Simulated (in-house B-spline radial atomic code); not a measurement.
# Ra⁵²⁺: excited configurations

Wanted: excitation energies of Ra⁵²⁺ as differences of total energies (ΔSCF).

Method: Dirac-Hartree-Fock, average of configuration, Fermi nucleus, basis-set limit. Code: in-house B-spline radial atomic code version 1.

### Step 1. What is computed

- element: radium (Z = 88)
- charge: +52
- electrons: 36
- configuration: [Ar] 3d10 4s2 4p6
- Hamiltonian: Dirac-Coulomb
- nucleus: Fermi, rms radius 5.721 fm

Outer shells as boxes (Hund's rule):

[Ar] 3d10 4s2 4p6
```
[Ar] core
3d [↑↓][↑↓][↑↓][↑↓][↑↓]
4s [↑↓]
4p [↑↓][↑↓][↑↓]
```

Settings, as recorded:

```ini
Z = 88
electrons = 36.0
configuration = [Ar] 3d10 4s2 4p6
hamiltonian = dirac
method = hf
spin_polarised = False
nucleus = fermi
rms_radius = 5.7211
mass_number = 226
atomic_mass = 226.025408186
speed_of_light = 137.035999084
```

The reference is known from an earlier run: -23016.126395 hartree in all. Up to eight levels, counted from the top:

```tsv
orbital	occupation	energy (eV)	<r> (bohr)
3s1/2	2	-7558.08	0.1547
3p1/2	2	-7229.56	0.1456
3p3/2	4	-6494.64	0.1618
3d3/2	4	-5980.59	0.1400
3d5/2	6	-5828.28	0.1449
4s1/2	2	-3558.03	0.3118
4p1/2	2	-3401.00	0.3073
4p3/2	4	-3159.86	0.3309
```

### Step 2. Run with [Ne] 3s2 3p5 3d10 4s2 4p6 7f1

The settings differ from step 1 so:

```diff
@@ -2,3 +2,3 @@
 electrons = 36.0
-configuration = [Ar] 3d10 4s2 4p6
+configuration = [Ne] 3s2 3p5 3d10 4s2 4p6 7f1
 hamiltonian = dirac
```

Results of the run (chosen fields of its result record, rounded):

```text
{
  "status": "converged",
  "iterations": 8,
  "energy [hartree]": {"total": -22798.9247422, "kinetic": 27659.130687, "nuclear": -54349.5809735, "coulomb": 4201.12777257, "exact_exchange": -309.602228264},
  "breit [hartree]": {"gaunt": 33.94171, "retardation": -3.491514, "frequency_dependence": -0.7924597},
  "qed [hartree]": {"self_energy": 28.03488, "uehling": -6.551183, "wichmann_kroll": 0.3307389},
  "recoil [hartree]": 0.03428463,
  "total_with_corrections [hartree]": -22747.4182849,
  "orbitals [hartree, bohr; first row names the columns]": [
    ["name", "occ", "eps", "<r>"],
    ["1s1/2", 2.0, -3955.1217, 0.014564],
    ["2s1/2", 2.0, -820.45209, 0.060325],
    ["2p1/2", 2.0, -793.22925, 0.049219],
    ["2p3/2", 4.0, -679.70046, 0.058826],
    ["3s1/2", 2.0, -281.40166, 0.15427],
    ["3p1/2", 1.6667, -269.82167, 0.14557],
    ["3p3/2", 3.3333, -242.62665, 0.16171],
    ["3d3/2", 4.0, -223.92993, 0.13931],
    ["3d5/2", 6.0, -218.2836, 0.14411],
    ["4s1/2", 2.0, -133.07708, 0.30957],
    ["4p1/2", 2.0, -127.33824, 0.3044],
    ["4p3/2", 4.0, -118.30253, 0.32759],
    ["7f5/2", 0.42857, -30.321858, 1.1971],
    ["7f7/2", 0.57143, -30.22677, 1.2015]
  ],
  "sum_r [bohr^k]": {"-1": 617.7122, "1": 6.733498, "2": 3.005038},
  "energy_minus_base [hartree]": 217.201653,
  "energy_minus_base_with_corrections [hartree]": 216.709665
}
```

Wall time 0.66 s (1 thread, shared host).

energy_minus_base is the energy less that of the reference run.

### Step 3. Run with [Ar] 3d9 4s2 4p6 8f1

The settings differ from step 2 so:

```diff
@@ -2,3 +2,3 @@
 electrons = 36.0
-configuration = [Ne] 3s2 3p5 3d10 4s2 4p6 7f1
+configuration = [Ar] 3d9 4s2 4p6 8f1
 hamiltonian = dirac
```

Result record:

```text
{
  "status": "converged",
  "iterations": 8,
  "energy [hartree]": {"total": -22822.971949, "kinetic": 27717.2409592, "nuclear": -54415.1734938, "coulomb": 4185.92627401, "exact_exchange": -310.965688342},
  "breit [hartree]": {"gaunt": 34.21079, "retardation": -3.530421, "frequency_dependence": -0.8128123},
  "qed [hartree]": {"self_energy": 28.09217, "uehling": -6.556287, "wichmann_kroll": 0.3310699},
  "recoil [hartree]": 0.03433084,
  "total_with_corrections [hartree]": -22771.2030998,
  "orbitals [hartree, bohr; first row names the columns]": [
    ["name", "occ", "eps", "<r>"],
    ["1s1/2", 2.0, -3954.7644, 0.014566],
    ["2s1/2", 2.0, -821.04095, 0.060335],
    ["2p1/2", 2.0, -793.73527, 0.049192],
    ["2p3/2", 4.0, -680.29859, 0.058779],
    ["3s1/2", 2.0, -282.21607, 0.15417],
    ["3p1/2", 2.0, -270.23559, 0.14505],
    ["3p3/2", 4.0, -242.97337, 0.16106],
    ["3d3/2", 3.6, -224.66991, 0.13917],
    ["3d5/2", 5.4, -218.9993, 0.14397],
    ["4s1/2", 2.0, -133.3817, 0.30938],
    ["4p1/2", 2.0, -127.65634, 0.30462],
    ["4p3/2", 4.0, -118.60877, 0.32792],
    ["8f5/2", 0.42857, -23.056403, 1.6103],
    ["8f7/2", 0.57143, -22.992523, 1.6152]
  ],
  "sum_r [bohr^k]": {"-1": 618.4576, "1": 7.157216, "2": 4.313212},
  "energy_minus_base [hartree]": 193.154446,
  "energy_minus_base_with_corrections [hartree]": 192.92485
}
```

Wall time 0.84 s (1 thread, shared host).

### Step 4. [Ar] 3d10 4s2 4p5 6s1

The settings differ from step 3 so:

```diff
@@ -2,3 +2,3 @@
 electrons = 36.0
-configuration = [Ar] 3d9 4s2 4p6 8f1
+configuration = [Ar] 3d10 4s2 4p5 6s1
 hamiltonian = dirac
```

Result record:

```text
{
  "status": "converged",
  "iterations": 8,
  "energy [hartree]": {"total": -22946.7814256, "kinetic": 27835.274557, "nuclear": -54756.4170397, "coulomb": 4291.39095707, "exact_exchange": -317.029899951},
  "breit [hartree]": {"gaunt": 34.34439, "retardation": -3.542404, "frequency_dependence": -0.805148},
  "qed [hartree]": {"self_energy": 28.0927, "uehling": -6.558995, "wichmann_kroll": 0.3311638},
  "recoil [hartree]": 0.034352,
  "total_with_corrections [hartree]": -22894.8853679,
  "orbitals [hartree, bohr; first row names the columns]": [
    ["name", "occ", "eps", "<r>"],
    ["1s1/2", 2.0, -3950.8154, 0.014565],
    ["2s1/2", 2.0, -817.0197, 0.060355],
    ["2p1/2", 2.0, -789.66885, 0.049214],
    ["2p3/2", 4.0, -676.2766, 0.058818],
    ["3s1/2", 2.0, -279.51106, 0.15462],
    ["3p1/2", 2.0, -267.43144, 0.14568],
    ["3p3/2", 4.0, -240.37958, 0.16186],
    ["3d3/2", 4.0, -221.57821, 0.13988],
    ["3d5/2", 6.0, -215.96742, 0.14473],
    ["4s1/2", 2.0, -131.82098, 0.31081],
    ["4p1/2", 1.6667, -126.2348, 0.30612],
    ["4p3/2", 3.3333, -117.31394, 0.3295],
    ["6s1/2", 1.0, -49.705742, 0.80243]
  ],
  "sum_r [bohr^k]": {"-1": 622.3354, "1": 6.19209, "2": 2.018945},
  "energy_minus_base [hartree]": 69.3449698,
  "energy_minus_base_with_corrections [hartree]": 69.2425821
}
```

Run time: 0.62 s. Hardware: 1 thread, shared host.

### Step 5. [Ne] 3s2 3p5 3d10 4s2 4p6 6g1

The settings differ from step 4 so:

```diff
@@ -2,3 +2,3 @@
 electrons = 36.0
-configuration = [Ar] 3d10 4s2 4p5 6s1
+configuration = [Ne] 3s2 3p5 3d10 4s2 4p6 6g1
 hamiltonian = dirac
```

Result record:

```text
{
  "status": "converged",
  "iterations": 8,
  "energy [hartree]": {"total": -22808.5896215, "kinetic": 27668.6994905, "nuclear": -54382.7030776, "coulomb": 4214.98528572, "exact_exchange": -309.571320105},
  "breit [hartree]": {"gaunt": 33.93687, "retardation": -3.490304, "frequency_dependence": -0.792456},
  "qed [hartree]": {"self_energy": 28.03488, "uehling": -6.551186, "wichmann_kroll": 0.330739},
  "recoil [hartree]": 0.03432555,
  "total_with_corrections [hartree]": -22757.0867522,
  "orbitals [hartree, bohr; first row names the columns]": [
    ["name", "occ", "eps", "<r>"],
    ["1s1/2", 2.0, -3954.7454, 0.014564],
    ["2s1/2", 2.0, -820.07461, 0.060325],
    ["2p1/2", 2.0, -792.85232, 0.049219],
    ["2p3/2", 4.0, -679.32282, 0.058826],
    ["3s1/2", 2.0, -280.99506, 0.15426],
    ["3p1/2", 1.6667, -269.41798, 0.14556],
    ["3p3/2", 3.3333, -242.21765, 0.1617],
    ["3d3/2", 4.0, -223.52859, 0.13929],
    ["3d5/2", 6.0, -217.88082, 0.1441],
    ["4s1/2", 2.0, -132.66827, 0.30963],
    ["4p1/2", 2.0, -126.92981, 0.30447],
    ["4p3/2", 4.0, -117.89984, 0.32768],
    ["6g7/2", 0.44444, -39.967835, 0.80124],
    ["6g9/2", 0.55556, -39.904616, 0.80312]
  ],
  "sum_r [bohr^k]": {"-1": 618.0886, "1": 6.336607, "2": 2.105457},
  "energy_minus_base [hartree]": 207.536774,
  "energy_minus_base_with_corrections [hartree]": 207.041198
}
```

Wall time 0.88 s (1 thread, shared host).

### Step 6. [Ne] 3s2 3p5 3d10 4s2 4p6 7d1

The settings differ from step 5 so:

```diff
@@ -2,3 +2,3 @@
 electrons = 36.0
-configuration = [Ne] 3s2 3p5 3d10 4s2 4p6 6g1
+configuration = [Ne] 3s2 3p5 3d10 4s2 4p6 7d1
 hamiltonian = dirac
```

Result record:

```text
{
  "status": "converged",
  "iterations": 8,
  "energy [hartree]": {"total": -22800.3723962, "kinetic": 27660.9354474, "nuclear": -54352.7166227, "coulomb": 4200.99897835, "exact_exchange": -309.590199292},
  "breit [hartree]": {"gaunt": 33.95083, "retardation": -3.493033, "frequency_dependence": -0.7925131},
  "qed [hartree]": {"self_energy": 28.0351, "uehling": -6.55114, "wichmann_kroll": 0.3307368},
  "recoil [hartree]": 0.03427292,
  "total_with_corrections [hartree]": -22748.858144,
  "orbitals [hartree, bohr; first row names the columns]": [
    ["name", "occ", "eps", "<r>"],
    ["1s1/2", 2.0, -3955.0855, 0.014564],
    ["2s1/2", 2.0, -820.43732, 0.060327],
    ["2p1/2", 2.0, -793.20855, 0.04922],
    ["2p3/2", 4.0, -679.68532, 0.058828],
    ["3s1/2", 2.0, -281.41724, 0.15427],
    ["3p1/2", 1.6667, -269.83521, 0.14557],
    ["3p3/2", 3.3333, -242.64172, 0.16171],
    ["3d3/2", 4.0, -223.94219, 0.13931],
    ["3d5/2", 6.0, -218.29687, 0.14411],
    ["4s1/2", 2.0, -133.08878, 0.30956],
    ["4p1/2", 2.0, -127.35004, 0.30439],
    ["4p3/2", 4.0, -118.31282, 0.32757],
    ["7d3/2", 0.4, -31.884021, 1.1925],
    ["7d5/2", 0.6, -31.602602, 1.2037]
  ],
  "sum_r [bohr^k]": {"-1": 617.7478, "1": 6.73307, "2": 2.99317},
  "energy_minus_base [hartree]": 215.753999,
  "energy_minus_base_with_corrections [hartree]": 215.269806
}
```

Wall time 0.7 s (1 thread, shared host).

### Step 7. All configurations in order

| net move | configuration | energy above the reference (eV) | with Breit, QED, recoil (eV) | largest <r> (bohr) |
| --- | --- | --- | --- | --- |
| 4p → 6s | [Ar] 3d10 4s2 4p5 6s1 | 1886.97 | 1884.19 | 0.802 |
| 3d → 8f | [Ar] 3d9 4s2 4p6 8f1 | 5256.00 | 5249.75 | 1.62 |
| 3p → 6g | [Ne] 3s2 3p5 3d10 4s2 4p6 6g1 | 5647.36 | 5633.88 | 0.803 |
| 3p → 7d | [Ne] 3s2 3p5 3d10 4s2 4p6 7d1 | 5870.97 | 5857.79 | 1.20 |
| 3p → 7f | [Ne] 3s2 3p5 3d10 4s2 4p6 7f1 | 5910.36 | 5896.97 | 1.20 |

Quantum defects of the promoted electron, δ = n − ζ/√(−2ε) with ζ = 53 and ε its orbital energy in hartree:

| promotion | δ |
| --- | --- |
| 4p → 6s | 0.684 |
| 3d → 8f | 0.189 |
| 3p → 6g | 0.069 |
| 3p → 7d | 0.345 |
| 3p → 7f | 0.188 |

**Reading.** The energies run from 1886.97 eV (4p → 6s) to 5910.36 eV (3p → 7f). 4 of them lie more than 2 % above the ionisation threshold that Koopmans' theorem gives (3159.86 eV), where such states can decay by emitting an electron. These are averages over configurations, without correlation, not spectroscopic levels.
